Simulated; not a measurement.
# Mo2C: which structure is lowest, part 2 of 4

Which of 2 starting structures gives the lowest energy for Mo2C? Each is relaxed alike.

DFT PBE, scalar-relativistic, plane waves, PAW. The steps go on from the part before.

## 6. Quick check of gap, pressure and forces (candidate B)

Input file input.yaml:

```yaml
crystal:
  lattice:
    - [-1.9692414226, 1.9692414226, 4.9498977265]
    - [1.9692414226, -1.9692414226, 4.9498977265]
    - [1.9692414226, 1.9692414226, -4.9498977265]
  atoms:
    - { symbol: Mo, position: [0.2066, 0.2066, 0.0] }
    - { symbol: Mo, position: [0.9566, 0.4566, 0.5] }
    - { symbol: Mo, position: [0.5434, 0.0434, 0.5] }
    - { symbol: Mo, position: [0.7934, 0.7934, 0.0] }
    - { symbol: C, position: [0.0, 0.0, 0.0] }
    - { symbol: C, position: [0.75, 0.25, 0.5] }
basis:
  ecutwfc: 420
kpoints:
  mp_grid: { grid: [6, 6, 6] }
hamiltonian:
  xc: pbe
scf:
  occupations: { method: gaussian, width: 0.1 }
  lower_state_search: "off"
output:
  forces: true
  stress: true
  eigenvalues: true
```

Started as:

```console
dft run input.yaml --threads 1 --pin off --max-ram 2560MiB --backend cpu --events-out ev --progress --plain --runs-dir out
```

Standard output (excerpt; [...] marks lines left out):

```text
[...]
SCF converged after 6 iterations
Free energy (F): -20322.837557 eV
[...]
E sigma→0 (E₀):  -20322.825063 eV
Entropy (-TS):   -0.024990 eV (-4.165 meV/atom)
Fermi energy:    18.963424 eV
[...]
--- Forces (eV/Å), atoms counted from 1 ---
  atom   1  Mo     0.00000000    -0.00000000     2.76851600
  atom   2  Mo     0.00000000     0.00000000     2.76851600
  atom   3  Mo     0.00000000     0.00000000    -2.76851600
  atom   4  Mo     0.00000000     0.00000000    -2.76851600
  atom   5  C      0.00000000     0.00000000     0.00000000
  atom   6  C      0.00000000    -0.00000000     0.00000000
[...]
--- Stress (GPa, compression-positive) ---
       40.793468       0.000000       0.000000
        0.000000      40.793468       0.000000
        0.000000       0.000000      21.269197
  P = ⅓ Tr σ = 34.2854 GPa (342.854 kbar)
--- Band table (eV; the first three rows and the last of 30) ---
[...]
```

Wall time 5.9 s (1 thread of Arm Neoverse V1, shared host); peak memory 0.35 GiB.

Read-out: pressure 34.3 GPa, largest force 2.77 eV/Å, gap on this mesh none (metal). With stress or forces this large, a rough relaxation on a coarse mesh goes ahead of the careful one.

## 7. Rough relaxation on the coarse mesh (candidate B)

input.yaml: that of step 6 with these lines changed.

```diff
@@ -25 +25,6 @@
   eigenvalues: true
+relax:
+  adjacent_minimum: "off"
+  f_tol: 0.04
+  max_steps: 70
+  cell: { stress_tol: 0.4 }
```

Started as:

```console
dft run input.yaml --threads 1 --pin off --max-ram 2560MiB --backend cpu --events-out ev --progress --plain --runs-dir out
```

Standard output:

```text
Warning: RAYON_NUM_THREADS=1 ignored (pool sized by the plan → 1); use --threads N
basis.fft_grid_basis auto: the FFT boxes are laid along the combinations [[1, 0, 1], [0, 1, 1], [0, 0, 1]] of the cell's own vectors, 3.938, 3.938 and 5.680 Å long. The dense box has 27×27×40 points. Along the cell's own vectors, as sized, it would have 40×40×40, 2.19 times as many. Of the 16 symmetry operations that the crystal satisfies within crystal.symmetry.tolerance (time reversal apart; of a slab, those that keep its plane) the dense box along the cell's own vectors carries 16, and the one as laid loses 14 of those. basis.fft_grid_basis: typed keeps the cell's own vectors: state it where this run's energies or levels are differenced outside the engine with another run's, or held beside a run that keeps those vectors.
[... 9 set-up lines as earlier in the session ...]
Crystal: 6 atoms, lattice volume = 76.781 Å³
Basis set: ecut = 420 eV, 1517 PW (Γ), FFT grids on a1+a3, a2+a3, a3, exchange–correlation on 54×54×80 points (8 copies of the dense FFT grid, shifted against one another)
Bands: 39, of which v1, the nominal top of the filled ones, is band 32 counted from 1 (31 counted from 0)
Symmetry: 16 space group operations
Space group: I41/amd (ITA 141), of the structure as read, at distance tolerance 4.3e-5 Å
k-points: 30 of 216
[... 8 set-up lines as earlier in the session ...]
SCF iter   1: F=—  HF=-20322.853737 eV  |F-HF|=—  |Δ(HF+E_count)|=         —  Δρ=1.25e-2  dr2=8.74e-2  ethr=1.77e-3  ⟨swp⟩=5.7  Hψ=4374  notcnv=0
preconditioner: auto → Kerker (q_TF=auto, 2.647 Å⁻¹)  [metal: Δε(μ)=0.014 eV  Ē_g=6.238 eV  σ=0.100 eV  W_gap=0.08  n_scr=32 (ndim 8)  ℏωp=24.0 eV  f_vac=0.000  D(μ)=4.91/eV (n_scr^D=44)]
SCF iter   2: F=—  HF=-20322.840774 eV  |F-HF|=—  |Δ(HF+E_count)|=   1.30e-2  Δρ=6.35e-3  dr2=2.00e-2  ethr=1.37e-4  ⟨swp⟩=1.0  Hψ=1411  notcnv=0
SCF iter   3: F=—  HF=-20322.837631 eV  |F-HF|=—  |Δ(HF+E_count)|=   3.14e-3  Δρ=1.18e-3  dr2=8.91e-4  ethr=3.13e-5  ⟨swp⟩=2.0  Hψ=1590  notcnv=0
SCF iter   4: F=—  HF=-20322.837571 eV  |F-HF|=—  |Δ(HF+E_count)|=   5.99e-5  Δρ=2.12e-4  dr2=3.12e-5  ethr=1.39e-6  ⟨swp⟩=2.4  Hψ=1634  notcnv=0
SCF iter   5: F=—  HF=-20322.837557 eV  |F-HF|=—  |Δ(HF+E_count)|=   1.35e-5  Δρ=4.88e-5  dr2=1.86e-6  ethr=4.88e-8  ⟨swp⟩=2.0  Hψ=1573  notcnv=0
SCF iter   6: F=-20322.837557 eV  HF=-20322.837557 eV  |F-HF|=1.17e-8  |Δ(HF+E_count)|=   1.46e-7  Δρ=9.98e-6  dr2=7.17e-8  ethr=1.56e-10  ⟨swp⟩=7.7  Hψ=5532  notcnv=0
SCF 1 converged in 6 iterations: F = -20322.837557 eV  dr2 = 7.17e-8
relax step   1: F+E_penalty+E_count = -20322.83755731 eV  Δ(F+E_penalty+E_count) = +0.000e0 eV  max|allowed force component| = 2.769e0 eV/Å  Δτ_max = 0.0000 Å  P = +34.285 GPa  Ω = 76.781 Å³  (6 SCF iters, dr2 threshold 1.00e-7 eV, accepted)
Crystal: 6 atoms, lattice volume = 82.887 Å³
Basis set: ecut = 420 eV, 1653 PW (Γ), FFT grids on a1+a3, a2+a3, a3, exchange–correlation on 54×54×80 points (8 copies of the dense FFT grid, shifted against one another)
[... 2 set-up lines as earlier in the session ...]
iter 1 solved again at ethr=1.31e-3 eV; its pass at ethr=3.10e-3 eV (dr2=8.37e-1 eV) is discarded
SCF iter   1: F=—  HF=-20324.761548 eV  |F-HF|=—  |Δ(HF+E_count)|=         —  Δρ=3.04e-2  dr2=8.40e-1  ethr=1.31e-3  ⟨swp⟩=1.0  Hψ=6658  notcnv=0
preconditioner: auto → Kerker (q_TF=auto, 2.613 Å⁻¹)  [metal: Δε(μ)=0.022 eV  Ē_g=5.670 eV  σ=0.100 eV  W_gap=0.12  n_scr=32 (ndim 8)  ℏωp=23.1 eV  f_vac=0.000  D(μ)=4.52/eV (n_scr^D=36)]
SCF iter   2: F=—  HF=-20324.614484 eV  |F-HF|=—  |Δ(HF+E_count)|=   1.47e-1  Δρ=1.45e-2  dr2=1.73e-1  ethr=1.31e-3  ⟨swp⟩=2.0  Hψ=1785  notcnv=0
SCF iter   3: F=—  HF=-20324.581421 eV  |F-HF|=—  |Δ(HF+E_count)|=   3.31e-2  Δρ=3.05e-3  dr2=6.62e-3  ethr=2.70e-4  ⟨swp⟩=2.0  Hψ=1727  notcnv=0  defer=1
SCF iter   4: F=—  HF=-20324.580697 eV  |F-HF|=—  |Δ(HF+E_count)|=   7.24e-4  Δρ=5.14e-4  dr2=2.58e-4  ethr=1.03e-5  ⟨swp⟩=2.1  Hψ=1669  notcnv=0  defer=1
SCF iter   5: F=—  HF=-20324.580697 eV  |F-HF|=—  |Δ(HF+E_count)|=   1.49e-7  Δρ=1.21e-4  dr2=1.26e-5  ethr=4.03e-7  ⟨swp⟩=2.4  Hψ=1744  notcnv=0  defer=1
SCF iter   6: F=-20324.580697 eV  HF=-20324.580697 eV  |F-HF|=4.11e-8  |Δ(HF+E_count)|=   7.13e-7  Δρ=2.36e-5  dr2=4.71e-7  ethr=9.37e-10  ⟨swp⟩=6.9  Hψ=5653  notcnv=0
SCF 2 converged in 6 iterations: F = -20324.580697 eV  dr2 = 4.71e-7
relax step   2: F+E_penalty+E_count = -20324.58069661 eV  Δ(F+E_penalty+E_count) = -1.743e0 eV  max|allowed force component| = 1.112e0 eV/Å  Δτ_max = 0.0997 Å  P = -0.813 GPa  Ω = 82.887 Å³  energy of the carried Pulay correction = -6.613e-3 eV  (6 SCF iters, dr2 threshold 6.00e-7 eV, accepted)
Crystal: 6 atoms, lattice volume = 80.743 Å³
Basis set: ecut = 420 eV, 1555 PW (Γ), FFT grids on a1+a3, a2+a3, a3, exchange–correlation on 54×54×80 points (8 copies of the dense FFT grid, shifted against one another)
iter 1 solved again at ethr=1.57e-4 eV; its pass at ethr=3.10e-3 eV (dr2=1.00e-1 eV) is discarded
SCF iter   1: F=—  HF=-20325.396759 eV  |F-HF|=—  |Δ(HF+E_count)|=         —  Δρ=1.56e-2  dr2=1.00e-1  ethr=1.57e-4  ⟨swp⟩=1.1  Hψ=6765  notcnv=0
preconditioner: auto → Kerker (q_TF=auto, 2.625 Å⁻¹)  [metal: Δε(μ)=0.061 eV  Ē_g=5.886 eV  σ=0.100 eV  W_gap=0.33  n_scr=30 (ndim 8)  ℏωp=23.4 eV  f_vac=0.000  D(μ)=2.85/eV (n_scr^D=22)]
SCF iter   2: F=—  HF=-20325.385349 eV  |F-HF|=—  |Δ(HF+E_count)|=   1.14e-2  Δρ=9.14e-3  dr2=3.77e-2  ethr=1.57e-4  ⟨swp⟩=1.0  Hψ=1170  notcnv=0
SCF iter   3: F=—  HF=-20325.379219 eV  |F-HF|=—  |Δ(HF+E_count)|=   6.13e-3  Δρ=9.86e-4  dr2=5.18e-4  ethr=5.89e-5  ⟨swp⟩=3.0  Hψ=2016  notcnv=0
SCF iter   4: F=—  HF=-20325.379246 eV  |F-HF|=—  |Δ(HF+E_count)|=   2.73e-5  Δρ=1.74e-4  dr2=2.83e-5  ethr=8.09e-7  ⟨swp⟩=2.2  Hψ=1533  notcnv=0
SCF iter   5: F=—  HF=-20325.379245 eV  |F-HF|=—  |Δ(HF+E_count)|=   1.70e-6  Δρ=5.58e-5  dr2=2.96e-6  ethr=4.42e-8  ⟨swp⟩=2.0  Hψ=1637  notcnv=0
SCF iter   6: F=-20325.379244 eV  HF=-20325.379244 eV  |F-HF|=8.13e-8  |Δ(HF+E_count)|=   4.53e-7  Δρ=1.53e-5  dr2=2.58e-7  ethr=9.37e-10  ⟨swp⟩=5.4  Hψ=4498  notcnv=0
SCF 3 converged in 6 iterations: F = -20325.379244 eV  dr2 = 2.58e-7
relax step   3: F+E_penalty+E_count = -20325.37924406 eV  Δ(F+E_penalty+E_count) = -7.985e-1 eV  max|allowed force component| = 6.631e-1 eV/Å  Δτ_max = 0.1005 Å  P = -3.070 GPa  Ω = 80.743 Å³  energy of the carried Pulay correction = -4.350e-3 eV  (6 SCF iters, dr2 threshold 6.00e-7 eV, accepted)
[... from here on, the SCF cycles and remarks between the steps are left out ...]
relax step   4: F+E_penalty+E_count = -20325.92342703 eV  Δ(F+E_penalty+E_count) = -5.442e-1 eV  max|allowed force component| = 6.955e-1 eV/Å  Δτ_max = 0.0827 Å  P = -0.715 GPa  Ω = 78.068 Å³  energy of the carried Pulay correction = -1.438e-3 eV  (6 SCF iters, dr2 threshold 6.00e-7 eV, accepted)
relax step   5: F+E_penalty+E_count = -20326.24411334 eV  Δ(F+E_penalty+E_count) = -3.207e-1 eV  max|allowed force component| = 9.182e-1 eV/Å  Δτ_max = 0.0973 Å  P = +3.815 GPa  Ω = 75.146 Å³  energy of the carried Pulay correction = +1.861e-3 eV  (6 SCF iters, dr2 threshold 6.00e-7 eV, accepted)
relax step   6: F+E_penalty+E_count = -20326.31976151 eV  Δ(F+E_penalty+E_count) = -7.565e-2 eV  max|allowed force component| = 2.941e-1 eV/Å  Δτ_max = 0.1053 Å  P = +7.055 GPa  Ω = 73.004 Å³  energy of the carried Pulay correction = +4.360e-3 eV  (6 SCF iters, dr2 threshold 6.00e-7 eV, accepted)
relax step   7: F+E_penalty+E_count = -20326.36791235 eV  Δ(F+E_penalty+E_count) = -4.815e-2 eV  max|allowed force component| = 1.516e-1 eV/Å  Δτ_max = 0.0223 Å  P = +1.449 GPa  Ω = 74.480 Å³  energy of the carried Pulay correction = +2.631e-3 eV  (6 SCF iters, dr2 threshold 6.00e-7 eV, accepted)
relax step   8: F+E_penalty+E_count = -20326.36980465 eV  Δ(F+E_penalty+E_count) = -1.892e-3 eV  max|allowed force component| = 6.916e-4 eV/Å  Δτ_max = 0.0141 Å  P = -1.046 GPa  Ω = 74.929 Å³  energy of the carried Pulay correction = +2.111e-3 eV  (6 SCF iters, dr2 threshold 6.00e-7 eV, accepted)
relax step   9: F+E_penalty+E_count = -20326.37169927 eV  Δ(F+E_penalty+E_count) = -1.895e-3 eV  max|allowed force component| = 3.250e-3 eV/Å  Δτ_max = 0.0010 Å  P = +0.001 GPa  Ω = 74.668 Å³  energy of the carried Pulay correction = +2.412e-3 eV  (6 SCF iters, dr2 threshold 6.00e-7 eV, accepted)
relax step  10: F+E_penalty+E_count = -20326.38818375 eV  Δ(F+E_penalty+E_count) = -1.648e-2 eV  max|allowed force component| = 2.435e-3 eV/Å  Δτ_max = 0.0000 Å  P = +0.228 GPa  Ω = 74.668 Å³  stress off target by 4.05e-1 GPa  SCF on the basis re-selected at this cell (its energy is not comparable with the rows above)  (6 SCF iters)
relax step  11: F+E_penalty+E_count = -20326.38827307 eV  Δ(F+E_penalty+E_count) = -8.931e-5 eV  max|allowed force component| = 1.883e-4 eV/Å  Δτ_max = 0.0007 Å  P = -0.005 GPa  Ω = 74.723 Å³  energy of the carried Pulay correction = -6.069e-5 eV  (6 SCF iters, dr2 threshold 4.10e-7 eV, accepted)
iter 1 solved again at ethr=3.45e-8 eV; its pass at ethr=3.10e-3 eV (dr2=2.21e-5 eV) is discarded
SCF iter   1: F=—  HF=-20326.388362 eV  |F-HF|=—  |Δ(HF+E_count)|=         —  Δρ=6.59e-5  dr2=7.12e-8  ethr=3.45e-8  ⟨swp⟩=3.5  Hψ=7626  notcnv=0
preconditioner: auto → Kerker (q_TF=auto, 2.659 Å⁻¹)  [metal: Δε(μ)=0.095 eV  Ē_g=6.087 eV  σ=0.100 eV  W_gap=0.49  n_scr=22 (ndim 8)  ℏωp=24.3 eV  f_vac=0.000  D(μ)=2.62/eV (n_scr^D=14)]
SCF iter   2: F=—  HF=-20326.388363 eV  |F-HF|=—  |Δ(HF+E_count)|=   4.94e-7  Δρ=3.35e-5  dr2=1.80e-8  ethr=1.11e-10  ⟨swp⟩=2.0  Hψ=1527  notcnv=0
iter 3 did not close the SCF: its close was put off for the readings that it lacked (scf_convergence_deferred on its scf_iter line)
SCF iter   3: F=-20326.388365 eV  HF=-20326.388365 eV  |F-HF|=2.55e-10  |Δ(HF+E_count)|=   1.75e-6  Δρ=6.23e-7  dr2=1.23e-10  ethr=2.82e-11  ⟨swp⟩=1.0  Hψ=1170  notcnv=0
iter 4 did not close the SCF: its close was put off for the readings that it lacked (scf_convergence_deferred on its scf_iter line)
SCF iter   4: F=-20326.388365 eV  HF=-20326.388365 eV  |F-HF|=3.64e-12  |Δ(HF+E_count)|=  3.35e-10  Δρ=1.12e-7  dr2=4.89e-12  ethr=1.00e-12  ⟨swp⟩=1.7  Hψ=1245  notcnv=0
iter 5 did not close the SCF: its close was put off for the readings that it lacked (scf_convergence_deferred on its scf_iter line)
SCF iter   5: F=-20326.388365 eV  HF=-20326.388365 eV  |F-HF|=3.64e-12  |Δ(HF+E_count)|=  7.28e-12  Δρ=1.61e-8  dr2=1.15e-13  ethr=1.00e-12  ⟨swp⟩=1.0  Hψ=1170  notcnv=0
iter 6 did not close the SCF: its close was put off for the readings that it lacked (scf_convergence_deferred on its scf_iter line)
SCF iter   6: F=-20326.388365 eV  HF=-20326.388365 eV  |F-HF|=0.00e0  |Δ(HF+E_count)|=  3.64e-12  Δρ=3.40e-9  dr2=7.60e-15  ethr=1.00e-12  ⟨swp⟩=1.0  Hψ=1170  notcnv=0
SCF iter   7: F=-20326.388365 eV  HF=-20326.388365 eV  |F-HF|=3.64e-12  |Δ(HF+E_count)|=  7.28e-12  Δρ=2.61e-9  dr2=6.41e-15  ethr=1.00e-12  ⟨swp⟩=1.0  Hψ=2470  notcnv=0
SCF 12 converged in 7 iterations: F = -20326.388365 eV  dr2 = 6.41e-15
relax step  12: F+E_penalty+E_count = -20326.38836458 eV  Δ(F+E_penalty+E_count) = -9.151e-5 eV  max|allowed force component| = 1.747e-4 eV/Å  Δτ_max = 0.0000 Å  P = -0.004 GPa  Ω = 74.723 Å³  stress off target by 1.20e-2 GPa  SCF on the basis re-selected at this cell (its energy is not comparable with the rows above)  (7 SCF iters)
basis re-selected at this cell: Δ(F+E_penalty+E_count) = -9.151e-5 eV, ΔP = +0.000 GPa vs the last step (what re-selecting the basis moved, of the pressure what is left beyond the Pulay correction that the steps carried, after the strain that the cell walked since its last selection, with what the two solves' SCF thresholds leave and, on support functions, any second-order correction that the steps lacked; it is no measure of the basis error at this ecutwfc). This SCF's stress stands 1.20e-2 GPa from its target on what of the cell is left free (relax.cell.stress_tol is 4.00e-1 GPa) and its largest allowed force component is 1.75e-4 eV/Å (relax.f_tol is 4.00e-2 eV/Å): within both
SCF converged after 7 iterations
Free energy (F): -20326.388365 eV
Harris-Foulkes:  -20326.388365 eV  (|F-HF|=3.64e-12)
Internal energy: -20326.375287 eV  (E = F + TS)
E sigma→0 (E₀):  -20326.381826 eV
Entropy (-TS):   -0.013078 eV (-2.180 meV/atom)
Fermi energy:    19.687955 eV
--- Per-component energies (eV) ---
  E_band       = -223.220577
  E_kinetic    = 1943.531166
  E_local      = -3424.786606  (includes V_loc(G=0)·N_el)
  E_nonlocal   = 621.859696
  E_hartree    = 1130.181611
  E_xc         = -831.950636
  E_vxc        = -1037.810354  (∫ρ·V_xc dr)
  E_paw        = -13001.628051  (= ΣΔE_a)
  E_vpaw       = -586.377834  (= ΣTr[D̂ρ^β])
  E_aug_tail   = 0.000134  (compensation charges beyond the density's cutoff)
  E_ewald      = -6763.582601
  E_smearing   = -0.013078  (= −TS)
  E_closure    = -0.000000  (closes the sum)
  Σ components = -20326.388365   (vs F -20326.388365, Δ=0.00e0)
--- Forces (eV/Å), atoms counted from 1 ---
  atom   1  Mo     0.00000000     0.00000000    -0.00017468
  atom   2  Mo     0.00000000     0.00000000    -0.00017468
  atom   3  Mo     0.00000000     0.00000000     0.00017468
  atom   4  Mo     0.00000000    -0.00000000     0.00017468
  atom   5  C      0.00000000    -0.00000000     0.00000000
  atom   6  C      0.00000000     0.00000000     0.00000000
  max |Σ_I F_I| component: 6.51e-18 eV/Å
--- Stress (GPa, compression-positive) ---
       -0.000401       0.000000       0.000000
        0.000000      -0.000401      -0.000000
        0.000000       0.000000      -0.012032
  P = ⅓ Tr σ = -0.0043 GPa (-0.043 kbar)
--- Band table (eV; the first three rows and the last of 30) ---
  k-point 0: bands = ["-41.6811", "-41.5203", "-41.5191", "-41.4904", "-16.1824", "-15.9514", "-15.9514", "-15.9032", "-15.9032", "-15.7295", "-15.7248", "-15.5390", "-15.5390", "-15.3730", "-15.2108", "-15.2108", "6.4065", "7.3717", "14.8152", "15.0138", "15.0965", "15.2990", "15.2990", "15.6278", "15.6278", "15.8562", "15.8873", "17.9592", "17.9592", "18.6241", "19.6494", "20.2523", "20.6331", "20.6331", "20.9335", "20.9335", "21.6613", "21.9724", "22.4118"]
  k-point 1: bands = ["-41.6603", "-41.5284", "-41.5274", "-41.4949", "-16.1223", "-16.0765", "-16.0526", "-15.8752", "-15.8186", "-15.7320", "-15.6307", "-15.4997", "-15.4868", "-15.4188", "-15.3058", "-15.2153", "6.8510", "7.7298", "14.1390", "14.1809", "14.5456", "15.1694", "15.3541", "15.4851", "15.8164", "15.9394", "16.4554", "17.7667", "18.2234", "18.5060", "18.7308", "19.5436", "19.9878", "20.4230", "20.5268", "21.5779", "21.7433", "21.7726", "22.4050"]
  k-point 2: bands = ["-41.6092", "-41.5447", "-41.5441", "-41.5134", "-16.2425", "-16.2284", "-15.9610", "-15.8252", "-15.7255", "-15.6873", "-15.6646", "-15.5525", "-15.4058", "-15.3764", "-15.3551", "-15.2247", "7.9504", "8.5593", "12.8268", "12.8893", "13.6130", "14.1962", "14.4892", "14.9231", "16.6252", "16.8079", "17.4295", "17.8355", "17.8597", "18.5235", "18.6619", "18.9959", "18.9968", "21.0360", "21.2093", "21.3403", "21.4638", "21.5054", "22.2664"]
  k-point 29: bands = ["-41.5867", "-41.5867", "-41.5195", "-41.5195", "-16.1602", "-16.1602", "-15.8043", "-15.8043", "-15.7268", "-15.7268", "-15.7070", "-15.7070", "-15.4278", "-15.4278", "-15.2824", "-15.2824", "7.0098", "7.0098", "14.7125", "14.7125", "15.1236", "15.1236", "15.4940", "15.4940", "15.9983", "15.9983", "16.5510", "16.5510", "17.6140", "17.6140", "20.1937", "20.1937", "20.5222", "20.5222", "21.0751", "21.0751", "21.7256", "21.7256", "22.4177"]
--- Relaxed structure (10 steps of the walk, 10 accepted, 2 SCFs on fresh bases) ---
  F+E_penalty+E_count = -20326.38836458 eV   max|allowed force component| = 1.747e-4 eV/Å   (the final SCF, on the basis selected at the relaxed cell)
  cell:  # Å, volume = 74.7227 Å³
    - [-2.148752118797924, 2.148752118797924, 4.045943937647245]
    - [2.148752118797924, -2.148752118797924, 4.045943937647245]
    - [2.148752118797924, 2.148752118797924, -4.045943937647245]
  atoms:
    - { symbol: Mo, position: [0.2547927498595847, 0.2547927498595847, 3.1114615975309263e-34] }
    - { symbol: Mo, position: [1.0047927498595848, 0.5047927498595847, 0.5000000000000001] }
    - { symbol: Mo, position: [0.4952072501404154, -0.004792749859584632, 0.5] }
    - { symbol: Mo, position: [0.7452072501404154, 0.7452072501404154, -2.3212234593905406e-35] }
    - { symbol: C, position: [-1.814342132230638e-18, -1.8143421322306383e-18, -2.04865516524408e-34] }
    - { symbol: C, position: [0.7500000000000001, 0.24999999999999997, 0.5000000000000001] }
```

Wall time 79 s (1 thread of Arm Neoverse V1, shared host); peak memory 0.37 GiB.

Step by step:

```
step  energy from step 1 (eV/cell)  largest force component (eV/Å)  pressure (GPa)  volume (Å³)
   1                        0.0000                          2.7685           34.29        76.78
   2                       -1.7431                          1.1125           -0.81        82.89
   3                       -2.5417                          0.6631           -3.07        80.74
   4                       -3.0859                          0.6955           -0.72        78.07
   5                       -3.4066                          0.9182            3.82        75.15
   6                       -3.4822                          0.2941            7.05        73.00
   7                       -3.5304                          0.1516            1.45        74.48
   8                       -3.5322                          0.0007           -1.05        74.93
   9                       -3.5341                          0.0032            0.00        74.67
  10                       -3.5506                          0.0024            0.23        74.67
  11                       -3.5507                          0.0002            0.00        74.72
  12                       -3.5508                          0.0002            0.00        74.72
```

Step 1 is the start. Steps 10, 12 each repeat the geometry before them on a plane-wave basis chosen anew, so the energy can jump there without any move.

Lengths and angles in the start's conventional setting:

|  | before | after | change |
| --- | --- | --- | --- |
| a (Å) | 3.938 | 4.298 | +9.1 % |
| b (Å) | 3.938 | 4.298 | +9.1 % |
| c (Å) | 9.900 | 8.092 | -18.3 % |
| volume (Å³/atom) | 12.80 | 12.45 | -2.7 % |
| shortest distance (Å) | 2.016 | 2.062 | +2.3 % |
| space group (0.01 Å) | I4_1/amd | I4_1/amd | same |

The run keeps the 16 symmetry operations of the start, so it could not have lowered the symmetry.

[end of part 2 of 4]
